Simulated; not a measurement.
# ZrB2: response to strain

Aim: deform ZrB2 (zz strain of +1 %) and compute stress, forces and field gradients with LAPW, PAW and all-electron datasets made for the crystal.

Computed with an electronic-structure code (DFT LDA, scalar-relativistic, unless a step's input says otherwise).

### Step 1. The starting structure

It takes space group P6/mmm (No. 191, hexagonal). The conventional cell has a = 3.165 Å, b = 3.165 Å, c = 3.520 Å, α = 90.00°, β = 90.00°, γ = 120.00°. Around Zr (site symmetry 6/mmm) lie 12 B at 2.54 Å. B (site symmetry -6m2) is surrounded by 3 B at 1.83 Å and 6 Zr at 2.54 Å.

Coordinates:

```xyz
3
Lattice="3.1650 0.0000 0.0000 -1.5825 2.7410 0.0000 0.0000 0.0000 3.5200" Properties=species:S:1:pos:R:3 pbc="T T T"
Zr    0.0000    0.0000    0.0000
B     0.0000    1.8273    1.7600
B     1.5825    0.9137    1.7600
```

Atoms are numbered in the order of the input: Zr1, B2, B3.

### Step 2. After the deformation

Space group P6/mmm before, P6/mmm after.

### Step 3. Full-potential LAPW

input.yaml

```yaml
crystal:
  lattice:
    - [3.1649998255, 0.0, 0.0]
    - [-1.5824999128, 2.7409702519, 0.0]
    - [0.0, 0.0, 3.5552]
  atoms:
    - { symbol: Zr, position: [0.0, 0.0, 0.0] }
    - { symbol: B, position: [0.3333333333, 0.6666666667, 0.5] }
    - { symbol: B, position: [0.6666666667, 0.3333333333, 0.5] }
kpoints:
  mp_grid: { grid: [12, 12, 9] }
  band_path:
    path:
      - [0.0, 0.0, 0.0]
      - [0.5, 0.0, 0.0]
      - [0.3333333333, 0.3333333333, 0.0]
      - [0.0, 0.0, 0.0]
      - [0.0, 0.0, 0.5]
      - [0.5, 0.0, 0.5]
      - [0.3333333333, 0.3333333333, 0.5]
      - [0.0, 0.0, 0.5]
      - [0.5, 0.0, 0.5]
    npoints: 5
scf:
  occupations: { method: fermi_dirac, width: 0.05 }
hamiltonian:
  xc: lda
  pseudopotentials: { kind: all_electron, lapw: { basis_error: 0.001 } }
output:
  forces: true
  stress: true
  eigenvalues: true
```

The run is started by

```
> dft run input.yaml --threads 1 --pin off --max-ram 6144MiB --backend cpu --events-out ev --progress --plain --runs-dir out
```

What it wrote, cut to the lines that bear on the results:

```text
LAPW: plane waves up to 8.651 Å⁻¹, error target 1.0e-3 eV per atom; small_component_spin mean_spin; B in spheres of 0.914 Å, 5 of its electrons in bands, Dirac shells []; Zr in spheres of 1.236 Å, 30 of its electrons in bands, Dirac shells []
[...]
Pseudopotentials: kind: all_electron
Pseudopotential: Zr, LAPW, valence charge 30, Koelling and Harmon's equation, gaussian nucleus
Pseudopotential: B, LAPW, valence charge 5, Koelling and Harmon's equation, gaussian nucleus
Functional definition: SPW92
[...]
Crystal: 3 atoms, lattice volume = 30.842 Å³
Basis set: ecut = 285.1638810917217 eV, 339 PW (Γ), exchange–correlation at level 2
Bands: 24, of which v1, the nominal top of the filled ones, is band 20 counted from 1 (19 counted from 0)
Symmetry: 24 space group operations
Space group: P6/mmm (ITA 191), of the structure as read, at distance tolerance 3.1e-5 Å
k-points: 95 of 1296
[...]
SCF iter   1: F=—  HF=-99165.497767 eV  |F-HF|=—  |Δ(HF+E_count)|=         —  Δρ=7.45e-2  dr2=3.44e0  ethr=8.59e-3  ⟨swp⟩=2.0  Hψ=15003  notcnv=0
[...]
the basis was enlarged: its passes take 35.0 KiB over the memory plan, 1 of 1 planned eigensolver slots
[...]
SCF iter   7: F=-99164.269217 eV  HF=-99164.269217 eV  |F-HF|=5.07e-8  |Δ(HF+E_count)|=   6.39e-6  Δρ=1.03e-5  dr2=3.42e-8  ethr=1.35e-8  ⟨swp⟩=3.0  Hψ=6704  notcnv=0
[...]
NSCF: frozen V_eff on 41 k-points
SCF converged after 7 iterations
Free energy (F): -99164.269217 eV
[...]
E sigma→0 (E₀):  -99164.268206 eV
Entropy (-TS):   -0.002023 eV (-0.674 meV/atom)
Fermi energy:    17.027477 eV
[...]
--- Forces (eV/Å), atoms counted from 1 ---
  atom   1  Zr     0.00000000     0.00000000     0.00000000
  atom   2  B     -0.00000000    -0.00000000     0.00000000
  atom   3  B      0.00000000     0.00000000     0.00000000
[...]
--- Stress (GPa, compression-positive) ---
       -8.760294       0.000000      -0.000000
        0.000000      -8.760294      -0.000000
       -0.000000      -0.000000     -10.702306
  P = ⅓ Tr σ = -9.4076 GPa (-94.076 kbar)
--- Band table (eV; the first three rows and the last of 95) ---
  k-point 0: bands = ["-380.1599", "-293.7663", "-293.7475", "-293.7475", "-154.1346", "-154.1242", "-151.5759", "-151.5724", "-151.5724", "-151.5576", "-151.5576", "-31.5524", "-9.8002", "-9.2230", "-9.2230", "4.3878", "14.3476", "14.3939", "14.3939", "14.5958", "20.3205", "20.3205", [...]
[...]
```

Wall time 17 s (1 thread of Arm Neoverse V2, shared host); peak memory 0.37 GiB.

Result: pressure -9.41 GPa; no gap.

### Step 4. PAW on the default files

input.yaml

```yaml
crystal:
  lattice:
    - [3.1649998255, 0.0, 0.0]
    - [-1.5824999128, 2.7409702519, 0.0]
    - [0.0, 0.0, 3.5552]
  atoms:
    - { symbol: Zr, position: [0.0, 0.0, 0.0] }
    - { symbol: B, position: [0.3333333333, 0.6666666667, 0.5] }
    - { symbol: B, position: [0.6666666667, 0.3333333333, 0.5] }
kpoints:
  mp_grid: { grid: [12, 12, 9] }
scf:
  occupations: { method: fermi_dirac, width: 0.05 }
hamiltonian:
  xc: lda
  pseudopotentials: { kind: paw }
output:
  forces: true
  stress: true
  eigenvalues: true
  efg: { contact_densities: true }
```

The run is started by

```
> dft run input.yaml --threads 1 --pin off --max-ram 6144MiB --backend cpu --events-out ev --progress --plain --runs-dir out
```

What it wrote, cut to the lines that bear on the results:

```text
Zr: output.efg is read without spin–orbit coupling, which moves field gradients at and beside such atoms by some per cent and up to a factor of two; PAW files take it under magnetization.noncollinear and magnetization.spin_orbit
[...]
Pseudopotentials: kind: paw
Pseudopotential: Zr, paw, valence charge 12, recommended cutoff 420 eV (normal)
Pseudopotential: B, paw, valence charge 3, recommended cutoff 420 eV (normal)
[... 1 set-up line as earlier in the session ...]
[...]
Crystal: 3 atoms, lattice volume = 30.842 Å³
Basis set: ecut = 420 eV, 563 PW (Γ)
Bands: 13, of which v1, the nominal top of the filled ones, is band 9 counted from 1 (8 counted from 0)
[... 2 set-up lines as earlier in the session ...]
k-points: 95 of 1296
[...]
--- Stress (GPa, compression-positive) ---
       -8.736642      -0.000000      -0.000000
       -0.000000      -8.736642      -0.000000
       -0.000000      -0.000000     -10.740043
  P = ⅓ Tr σ = -9.4044 GPa (-94.044 kbar)
--- PAW observables at the nuclei: V_zz in 10²¹ V/m², potentials from the cell's mean, atoms counted from 1 ---
  atom   1  Zr V_zz =    +4.873467   η = 0.0000   by run symmetry: allowed
            electrostatic potential = -5930.361165 V   contact ρ = 488369.567490 e/Å³
  atom   2  B  V_zz =    +0.108349   η = 0.0000   by run symmetry: allowed
            electrostatic potential = -332.748516 V   contact ρ = 475.382020 e/Å³
  atom   3  B  V_zz =    +0.108349   η = 0.0000   by run symmetry: allowed
            electrostatic potential = -332.748516 V   contact ρ = 475.382020 e/Å³
--- Band table (eV; the first three rows and the last of 95) ---
  k-point 0: bands = ["-33.0430", "-11.2897", "-10.7115", "-10.7115", "2.9033", "12.8639", "12.9123", "12.9123", "13.1134", "18.8346", "18.8346", "19.5394", "19.5394"]
[...]
```

Run time: 3 s. Hardware: 1 thread of Arm Neoverse V2, shared host; peak memory 0.35 GiB.

Result: pressure -9.40 GPa; no gap; Vzz Zr1 4.87 (η = 0.00), B2 0.11 (η = 0.00) (10²¹ V/m²).

### Step 5. Datasets made for this crystal

input.yaml, as its differences from that of step 4:

```diff
@@ -15,3 +15,3 @@
   xc: lda
-  pseudopotentials: { kind: paw }
+  pseudopotentials: { kind: all_electron, datasets: crystal }
 output:
```

The run is started by

```
> dft run input.yaml --threads 1 --pin off --max-ram 6144MiB --backend cpu --events-out ev --progress --plain --runs-dir out
```

What it wrote, cut to the lines that bear on the results:

```text
[...]
Zr: output.efg is read without spin–orbit coupling, which moves field gradients at and beside such atoms by some per cent and up to a factor of two; PAW files take it under magnetization.noncollinear and magnetization.spin_orbit
[...]
[... 1 set-up line as earlier in the session ...]
Pseudopotential: Zr, paw, valence charge 12, recommended cutoff 300 eV (normal), Koelling and Harmon's equation, gaussian nucleus
Pseudopotential: B, paw, valence charge 3, recommended cutoff 300 eV (normal), Koelling and Harmon's equation, gaussian nucleus
[... 1 set-up line as earlier in the session ...]
[...]
Crystal: 3 atoms, lattice volume = 30.842 Å³
Basis set: ecut = 300 eV, 365 PW (Γ)
Bands: 13, of which v1, the nominal top of the filled ones, is band 9 counted from 1 (8 counted from 0)
[... 2 set-up lines as earlier in the session ...]
[...]
  atom   3  B      0.00000000     0.00000000     0.00000000
[...]
--- Stress (GPa, compression-positive) ---
       -8.761035      -0.000000      -0.000000
       -0.000000      -8.761035      -0.000000
       -0.000000      -0.000000     -10.701868
  P = ⅓ Tr σ = -9.4080 GPa (-94.080 kbar)
--- PAW observables at the nuclei: V_zz in 10²¹ V/m², potentials from the cell's mean, atoms counted from 1 ---
  atom   1  Zr V_zz =    +4.918201   η = 0.0000   by run symmetry: allowed
            electrostatic potential = -5926.223945 V   contact ρ = 488426.496701 e/Å³
  atom   2  B  V_zz =    +0.134818   η = 0.0000   by run symmetry: allowed
            electrostatic potential = -330.790485 V   contact ρ = 475.411612 e/Å³
  atom   3  B  V_zz =    +0.134818   η = 0.0000   by run symmetry: allowed
            electrostatic potential = -330.790485 V   contact ρ = 475.411612 e/Å³
--- Band table (eV; the first three rows and the last of 95) ---
  k-point 0: bands = ["-31.5522", "-9.7998", "-9.2230", "-9.2230", "4.3878", "14.3476", "14.3938", "14.3938", "14.5958", "20.3205", "20.3205"]
[...]
```

Wall time 7.6 s (1 thread of Arm Neoverse V2, shared host); peak memory 0.44 GiB.

This run gives: pressure -9.41 GPa; no gap; Vzz Zr1 4.92 (η = 0.00), B2 0.13 (η = 0.00) (10²¹ V/m²).

### Step 6. Stress and forces compared

Stress (GPa, compression positive):

```tsv
method	xx	yy	zz	yz	xz	xy
LAPW	-8.76	-8.76	-10.70	0.00	0.00	0.00
PAW	-8.74	-8.74	-10.74	0.00	0.00	0.00
crystal datasets	-8.76	-8.76	-10.70	0.00	0.00	0.00
```

| method | pressure (GPa) | Vzz Zr1 (10²¹ V/m²) | Vzz B2 (10²¹ V/m²) | SCF cycles, all passes |
| --- | --- | --- | --- | --- |
| LAPW | -9.41 | – | – | 7 |
| PAW | -9.40 | 4.87 | 0.11 | 6 |
| crystal datasets | -9.41 | 4.92 | 0.13 | 8 |

### Step 7. Summary of results

```
                                 quantity                                              value
                                 pressure  LAPW -9.41, PAW -9.40, crystal datasets -9.41 GPa
largest shear or deviatoric stress (LAPW)                                           1.29 GPa
```

In words: The largest part of the stress beyond the pressure is 1.29 GPa in size, in the zz component; the atoms are carried along and not relaxed. No run of the undeformed cell stands beside it, so the pressure holds what the given cell had before the change. PAW: stress within 0.04 GPa of LAPW. Crystal datasets: stress within 0.01 GPa of LAPW.
